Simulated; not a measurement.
# TiSi+ (doublet): PBE, BLYP, r2SCAN, B97M-V, PBE0, B3LYP, wB97M-V, B2PLYP over vertical gaps between states, def2-QZVPP

How well do these functionals follow the top wave-function level for TiSi+ (doublet) over vertical gaps between states?

Method: def2-QZVPP, all electrons in the functionals, frozen cores in the correlation of double hybrids and RPA; program: unnamed code, Gaussian basis.

To be run: PBE, BLYP, r2SCAN, B97M-V, PBE0, B3LYP, wB97M-V, B2PLYP, at charge 1, doublet; charge 1, quartet.

## 1. The system

The geometry is a PBE0/def2-TZVP stationary point (not a proven minimum).

2 atoms, charge 1, spin multiplicity 2.

Atoms are counted from 1 here; the program's logs count them from 0.

Bond lengths: Ti1–Si2 2.483 Å.

No dispersion term is added; B97M-V, wB97M-V hold VV10 nonlocal correlation. B3LYP takes the VWN-RPA correlation.

The geometry shown and the zero of energy belong to the point charge 1, doublet. The yardstick, UCCSD(T), and other wave-function levels (R restricted, U unrestricted, valence and pair active spaces) come from earlier runs.

## 2. PBE, charge 1, doublet

Contents of in.yaml:

```yaml
crystal:
  periodic: [false, false, false]
  atoms:
    - {symbol: Ti, position_ang: [0.000000, 0.000000, 0.000000]}
    - {symbol: Si, position_ang: [0.000000, 0.000000, 2.483200]}
basis:
  gaussian: {orbitals: "def2-QZVPP.json"}
total_charge: 1
magnetization: {spin_polarized: true, initial_magnetization: 1}
hamiltonian: {xc: {name: PBE}}
output: {orbitals: {seedname: orbitals}}
```

Started as:

```bash
$ dft run in.yaml --threads 2 --pin off --events-out ev --progress --plain --max-ram 24576MiB --backend cuda --devices 0, --max-vram 18GiB
```

Standard output (excerpt; [...] marks lines left out):

```text
Functional definition: PBE
  name "PBE"
  cite "Perdew, Burke & Ernzerhof, Phys. Rev. Lett. 77, 3865 (1996) doi:10.1103/PhysRevLett.77.3865"
  parent pbe
[...]
821 factors; their error is unknown
[...]
mean field -30972.39197890 eV, -1138.2144113832 hartree, gradient 2.5e-6 eV, S^2 1.750399; 45 other end points of the search recorded, 0 dependent functions left out
reference -30972.39201664 eV, -1138.2144127702 hartree; 18, 17 occupied and 145, 146 virtual orbitals, 821 factors
Total energy: -30972.39201664 eV, -1138.2144127702 hartree
```

Run time: 71 s. Hardware: 1 × H100 (card shared with other runs) with 2 threads of AMD EPYC 7R13, shared host; peak host memory 0.87 GiB.

From the report: ⟨S²⟩ of the determinant 1.750 (pure doublet: 0.75). The determinant of PBE (⟨S²⟩ 1.75) is far from a pure spin state, so its energy mixes those of several spin states; that is harmless only where they are near-degenerate.

## 3. PBE, charge 1, quartet

in.yaml, as its differences from that of step 2:

```diff
@@ -8,3 +8,3 @@
 total_charge: 1
-magnetization: {spin_polarized: true, initial_magnetization: 1}
+magnetization: {spin_polarized: true, initial_magnetization: 3}
 hamiltonian: {xc: {name: PBE}}
```

Same command.

Standard output (excerpt; [...] marks lines left out):

```text
Functional definition: PBE
  name "PBE"
  cite "Perdew, Burke & Ernzerhof, Phys. Rev. Lett. 77, 3865 (1996) doi:10.1103/PhysRevLett.77.3865"
  parent pbe
[...]
821 factors; their error is unknown
[...]
mean field -30972.73746440 eV, -1138.2271077410 hartree, gradient 9.9e-6 eV, S^2 3.763974; 6 other end points of the search recorded, 0 dependent functions left out
reference -30972.73750375 eV, -1138.2271091873 hartree; 19, 16 occupied and 144, 147 virtual orbitals, 821 factors
Total energy: -30972.73750375 eV, -1138.2271091873 hartree
```

It took 18 s on 1 × H100 (card shared with other runs) with 2 threads of AMD EPYC 7R13, shared host; peak host memory 0.85 GiB.

From the report: ⟨S²⟩ of the determinant 3.764 (pure quartet: 3.75).

From charge 1, doublet: -8.0 kcal/mol.

## 4. BLYP, charge 1, doublet

in.yaml, as its differences from that of step 3:

```diff
@@ -8,4 +8,3 @@
 total_charge: 1
-magnetization: {spin_polarized: true, initial_magnetization: 3}
-hamiltonian: {xc: {name: PBE}}
-output: {orbitals: {seedname: orbitals}}
+magnetization: {spin_polarized: true, initial_magnetization: 1}
+hamiltonian: {xc: {name: BLYP}}
```

The command is unchanged.

Standard output (excerpt; [...] marks lines left out):

```text
Functional definition: BLYP
  name "BLYP"
  cite "Becke, Phys. Rev. A 38, 3098 (1988) doi:10.1103/PhysRevA.38.3098"
  cite "Lee, Yang & Parr, Phys. Rev. B 37, 785 (1988) doi:10.1103/PhysRevB.37.785"
[...]
821 factors; their error is unknown
[...]
mean field -30983.57676811 eV, -1138.6254448054 hartree, gradient 2.1e-6 eV, S^2 1.709171; 41 other end points of the search recorded, 0 dependent functions left out
reference -30983.57702531 eV, -1138.6254542574 hartree; 18, 17 occupied and 145, 146 virtual orbitals, 821 factors
Total energy: -30983.57702531 eV, -1138.6254542574 hartree
```

It took 2 min on 1 × H100 (card shared with other runs) with 2 threads of AMD EPYC 7R13, shared host; peak host memory 0.87 GiB.

From the report: ⟨S²⟩ of the determinant 1.709 (pure doublet: 0.75). The determinant of BLYP (⟨S²⟩ 1.71) is far from a pure spin state, so its energy mixes those of several spin states; that is harmless only where they are near-degenerate.

## 5. BLYP, charge 1, quartet

in.yaml, as its differences from that of step 4:

```diff
@@ -8,3 +8,3 @@
 total_charge: 1
-magnetization: {spin_polarized: true, initial_magnetization: 1}
+magnetization: {spin_polarized: true, initial_magnetization: 3}
 hamiltonian: {xc: {name: BLYP}}
```

Launched as before.

Standard output (excerpt; [...] marks lines left out):

```text
Functional definition: BLYP
  name "BLYP"
  cite "Becke, Phys. Rev. A 38, 3098 (1988) doi:10.1103/PhysRevA.38.3098"
  cite "Lee, Yang & Parr, Phys. Rev. B 37, 785 (1988) doi:10.1103/PhysRevB.37.785"
[...]
821 factors; their error is unknown
[...]
mean field -30983.86916570 eV, -1138.6361902185 hartree, gradient 1.1e-5 eV, S^2 3.755946; 5 other end points of the search recorded, 0 dependent functions left out
reference -30983.86942555 eV, -1138.6361997679 hartree; 19, 16 occupied and 144, 147 virtual orbitals, 821 factors
Total energy: -30983.86942555 eV, -1138.6361997679 hartree
```

Wall time 28 s (1 × H100 (card shared with other runs) with 2 threads of AMD EPYC 7R13, shared host); peak host memory 0.86 GiB.

From the report: ⟨S²⟩ of the determinant 3.756 (pure quartet: 3.75).

From charge 1, doublet: -6.7 kcal/mol.

## 6. r2SCAN, charge 1, doublet

in.yaml, as its differences from that of step 5:

```diff
@@ -8,3 +8,3 @@
 total_charge: 1
-magnetization: {spin_polarized: true, initial_magnetization: 3}
-hamiltonian: {xc: {name: BLYP}}
+magnetization: {spin_polarized: true, initial_magnetization: 1}
+hamiltonian: {xc: {name: r2SCAN}}
```

The command is unchanged.

Standard output (excerpt; [...] marks lines left out):

```text
Functional definition: r2SCAN
  name "r2SCAN"
  cite "Furness, Kaplan, Ning, Perdew & Sun, J. Phys. Chem. Lett. 11, 8208 (2020) doi:10.1021/acs.jpclett.0c02405"
  cite "Furness, Kaplan, Ning, Perdew & Sun, J. Phys. Chem. Lett. 11, 9248 (2020) doi:10.1021/acs.jpclett.0c03077"
  parent r2scan
[...]
821 factors; their error is unknown
[...]
mean field -30980.74335377 eV, -1138.5213187489 hartree, gradient 2.4e-6 eV, S^2 2.264098; 49 other end points of the search recorded, 0 dependent functions left out
reference -30980.74337162 eV, -1138.5213194050 hartree; 18, 17 occupied and 145, 146 virtual orbitals, 821 factors
Total energy: -30980.74337162 eV, -1138.5213194050 hartree
```

It took 84 s on 1 × H100 (card shared with other runs) with 2 threads of AMD EPYC 7R13, shared host; peak host memory 0.89 GiB.

From the report: ⟨S²⟩ of the determinant 2.264 (pure doublet: 0.75). The determinant of r2SCAN (⟨S²⟩ 2.26) is far from a pure spin state, so its energy mixes those of several spin states; that is harmless only where they are near-degenerate.

## 7. r2SCAN, charge 1, quartet

in.yaml, as its differences from that of step 6:

```diff
@@ -8,3 +8,3 @@
 total_charge: 1
-magnetization: {spin_polarized: true, initial_magnetization: 1}
+magnetization: {spin_polarized: true, initial_magnetization: 3}
 hamiltonian: {xc: {name: r2SCAN}}
```

Launched as before.

Standard output (excerpt; [...] marks lines left out):

```text
Functional definition: r2SCAN
  name "r2SCAN"
  cite "Furness, Kaplan, Ning, Perdew & Sun, J. Phys. Chem. Lett. 11, 8208 (2020) doi:10.1021/acs.jpclett.0c02405"
  cite "Furness, Kaplan, Ning, Perdew & Sun, J. Phys. Chem. Lett. 11, 9248 (2020) doi:10.1021/acs.jpclett.0c03077"
  parent r2scan
[...]
821 factors; their error is unknown
[...]
mean field -30980.97745943 eV, -1138.5299219732 hartree, gradient 1.8e-6 eV, S^2 4.222076; 16 other end points of the search recorded, 0 dependent functions left out
reference -30980.97747759 eV, -1138.5299226405 hartree; 19, 16 occupied and 144, 147 virtual orbitals, 821 factors
Total energy: -30980.97747759 eV, -1138.5299226405 hartree
```

Wall time 49 s (1 × H100 (card shared with other runs) with 2 threads of AMD EPYC 7R13, shared host); peak host memory 0.88 GiB.

From the report: ⟨S²⟩ of the determinant 4.222 (pure quartet: 3.75).

From charge 1, doublet: -5.4 kcal/mol.

## 8. B97M-V, charge 1, doublet

in.yaml, as its differences from that of step 7:

```diff
@@ -8,3 +8,3 @@
 total_charge: 1
-magnetization: {spin_polarized: true, initial_magnetization: 3}
-hamiltonian: {xc: {name: r2SCAN}}
+magnetization: {spin_polarized: true, initial_magnetization: 1}
+hamiltonian: {xc: {name: B97M-V}}
```

Launched as before.

Standard output (excerpt; [...] marks lines left out):

```text
Functional definition: B97M-V
  name "B97M-V"
  cite "Mardirossian & Head-Gordon, J. Chem. Phys. 142, 074111 (2015) doi:10.1063/1.4907719"
  cite "Becke, J. Chem. Phys. 107, 8554 (1997) doi:10.1063/1.475007"
  cite "Vydrov & Van Voorhis, J. Chem. Phys. 133, 244103 (2010) doi:10.1063/1.3521275"
  # Of w^i u^j: cxij and so on, Table III.
[...]
  gx(w, u) = cx00 + cx01*u + cx02*u^2 + (cx10 + cx11*u)*w
  gss(w, u) = css00 + css02*u^2 + css10*w + (css32*w^3 + css42*w^4)*u^2
  gos(w, u) = cos00 + cos01*u + cos03*u^3 + cos10*w + cos32*w^3*u^2
[...]
      + integral(e_c_pw_mod_opposite_spin*gos(b97_w_opposite, b97_u_opposite)) + vv10(b, c)
821 factors; their error is unknown
[...]
mean field -30974.33216427 eV, -1138.2857118805 hartree, gradient 2.2e-6 eV, S^2 1.922963; 40 other end points of the search recorded, 0 dependent functions left out
reference -30974.33222004 eV, -1138.2857139301 hartree; 18, 17 occupied and 145, 146 virtual orbitals, 821 factors
Total energy: -30974.33222004 eV, -1138.2857139301 hartree
```

Wall time 96 s (1 × H100 (card shared with other runs) with 2 threads of AMD EPYC 7R13, shared host); peak host memory 0.96 GiB.

From the report: ⟨S²⟩ of the determinant 1.923 (pure doublet: 0.75). The determinant of B97M-V (⟨S²⟩ 1.92) is far from a pure spin state, so its energy mixes those of several spin states; that is harmless only where they are near-degenerate.

## 9. B97M-V, charge 1, quartet

in.yaml, as its differences from that of step 8:

```diff
@@ -8,3 +8,3 @@
 total_charge: 1
-magnetization: {spin_polarized: true, initial_magnetization: 1}
+magnetization: {spin_polarized: true, initial_magnetization: 3}
 hamiltonian: {xc: {name: B97M-V}}
```

Same command.

Standard output (excerpt; [...] marks lines left out):

```text
Functional definition: B97M-V
  name "B97M-V"
  cite "Mardirossian & Head-Gordon, J. Chem. Phys. 142, 074111 (2015) doi:10.1063/1.4907719"
  cite "Becke, J. Chem. Phys. 107, 8554 (1997) doi:10.1063/1.475007"
  cite "Vydrov & Van Voorhis, J. Chem. Phys. 133, 244103 (2010) doi:10.1063/1.3521275"
  # Of w^i u^j: cxij and so on, Table III.
[...]
  gx(w, u) = cx00 + cx01*u + cx02*u^2 + (cx10 + cx11*u)*w
  gss(w, u) = css00 + css02*u^2 + css10*w + (css32*w^3 + css42*w^4)*u^2
  gos(w, u) = cos00 + cos01*u + cos03*u^3 + cos10*w + cos32*w^3*u^2
[...]
      + integral(e_c_pw_mod_opposite_spin*gos(b97_w_opposite, b97_u_opposite)) + vv10(b, c)
821 factors; their error is unknown
[...]
mean field -30974.76273606 eV, -1138.3015351021 hartree, gradient 1.1e-5 eV, S^2 3.772727; 9 other end points of the search recorded, 0 dependent functions left out
reference -30974.76279262 eV, -1138.3015371804 hartree; 19, 16 occupied and 144, 147 virtual orbitals, 821 factors
Total energy: -30974.76279262 eV, -1138.3015371804 hartree
```

It took 28 s on 1 × H100 (card shared with other runs) with 2 threads of AMD EPYC 7R13, shared host; peak host memory 0.93 GiB.

From the report: ⟨S²⟩ of the determinant 3.773 (pure quartet: 3.75).

From charge 1, doublet: -9.9 kcal/mol.

## 10. PBE0, charge 1, doublet

in.yaml, as its differences from that of step 9:

```diff
@@ -8,3 +8,4 @@
 total_charge: 1
-magnetization: {spin_polarized: true, initial_magnetization: 3}
-hamiltonian: {xc: {name: B97M-V}}
+magnetization: {spin_polarized: true, initial_magnetization: 1}
+hamiltonian: {xc: {name: PBE0}}
+output: {orbitals: {seedname: orbitals}}
```

Same command.

Standard output (excerpt; [...] marks lines left out):

```text
Functional definition: PBE0
  name "PBE0"
  cite "Adamo & Barone, J. Chem. Phys. 110, 6158 (1999) doi:10.1063/1.478522"
  cite "Perdew, Burke & Ernzerhof, Phys. Rev. Lett. 77, 3865 (1996) doi:10.1103/PhysRevLett.77.3865"
  parent pbe
[...]
920 factors; their error is unknown
[...]
mean field -30973.51769002 eV, -1138.2557805040 hartree, gradient 4.6e-6 eV, S^2 2.230773; 26 other end points of the search recorded, 0 dependent functions left out
reference -30973.51771903 eV, -1138.2557815701 hartree; 18, 17 occupied and 145, 146 virtual orbitals, 920 factors
Total energy: -30973.51771903 eV, -1138.2557815701 hartree
```

Wall time 46 s (1 × H100 (card shared with other runs) with 2 threads of AMD EPYC 7R13, shared host); peak host memory 0.85 GiB.

From the report: ⟨S²⟩ of the determinant 2.231 (pure doublet: 0.75). The determinant of PBE0 (⟨S²⟩ 2.23) is far from a pure spin state, so its energy mixes those of several spin states; that is harmless only where they are near-degenerate.

(Part 1 of 2 ends here.)
